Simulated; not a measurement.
# Ge6W: the cost of one run

Program: an electronic-structure code. Level of theory: DFT PBEsol, scalar-relativistic, plane waves, PAW. These are calculated values, not measurements.

3 further runs of the same task are left out: 3 set aside as unsound or not needed.

## 1. Starting point

Symmetry: Pmm2, No. 25, orthorhombic system. The conventional cell has a = 4.013 Å, b = 4.013 Å, c = 24.095 Å, α = 90.00°, β = 90.00°, γ = 90.00°. Around Ge (site symmetry mm2) lie 2 Ge at 2.46 Å. Ge (site symmetry mm2) is surrounded by 4 Ge at 2.46 Å. Around Ge (site symmetry mm2) lie 4 Ge at 2.45 to 2.46 Å. Ge (site symmetry mm2) is surrounded by 4 Ge at 2.45 to 2.47 Å. Ge (site symmetry mm2) is surrounded by 4 Ge at 2.46 to 2.47 Å.

As a file:

```xyz
6
Lattice="4.0134 0.0000 0.0000 0.0000 4.0134 0.0000 0.0000 0.0000 24.0947" Properties=species:S:1:pos:R:3 pbc="T T T"
Ge    0.0000    2.0067    8.5000
Ge    0.0000    0.0000    9.9189
Ge    2.0067    0.0000   11.3379
Ge    2.0067    2.0067   12.7507
Ge    0.0000    2.0067   14.1941
Ge    0.0000    0.0000   15.6227
```

Miller indices refer to the conventional cell of the relaxed bulk, Fd-3m (No. 227): a = 5.676 Å, b = 5.676 Å, c = 5.676 Å, α = 90.00°, β = 90.00°, γ = 90.00°.

It is a (100) slab, 7.1 Å thick as cut, with 17 Å of vacuum; its outer planes are Ge (top) and Ge (bottom). An earlier relaxation, lower half held, gave -25517.8267 eV, work function 4.95 eV.

## 2. W at the top (Ge) site

With the adsorbate the run is spin-polarised.

File input.yaml:

```yaml
crystal:
  lattice:
    - [4.0133694111, 0.0, 0.0]
    - [0.0, 4.0133694111, 0.0]
    - [0.0, 0.0, 26.094701815]
  atoms:
    - { symbol: Ge, position: [0.0, 0.5, 0.3257366212] }
    - { symbol: Ge, position: [0.0, 0.0, 0.3801131905] }
    - { symbol: Ge, position: [0.5, 0.0, 0.4344897599] }
    - { symbol: Ge, position: [0.5, 0.5, 0.4886303091] }
    - { symbol: Ge, position: [0.0, 0.5, 0.5439474145] }
    - { symbol: Ge, position: [0.0, 0.0, 0.5986935666] }
    - { symbol: W, position: [0.0, 0.0, 0.7067614809], spin: 4.0 }
basis:
  ecutwfc: 420
kpoints:
  mp_grid: { grid: [7, 7, 1] }
hamiltonian:
  xc: pbesol
scf:
  occupations: { method: gaussian, width: 0.1 }
output:
  forces: true
  eigenvalues: true
  populations: true
  write_density: true
  write_potential: true
  elf: true
  volumetric_format: npy
magnetization:
  spin_polarized: true
relax:
  adjacent_minimum: "off"
  f_tol: 0.03
  max_steps: 70
  constraints: [{ sites: [0, 1, 2] }]
efield:
  axis: 3
  dipole_correction: true
  ramp_width: 0.04
```

Started as:

```console
$ dft run input.yaml --threads 2 --pin off --max-ram 5120MiB --backend cpu --events-out ev --progress --plain --runs-dir out
```

**Question.** How long does this run take on 2 threads of AMD EPYC 9R45 (Zen 5), shared host, and how much memory does it need?

About 80 s, with a peak of 1.2 GiB.
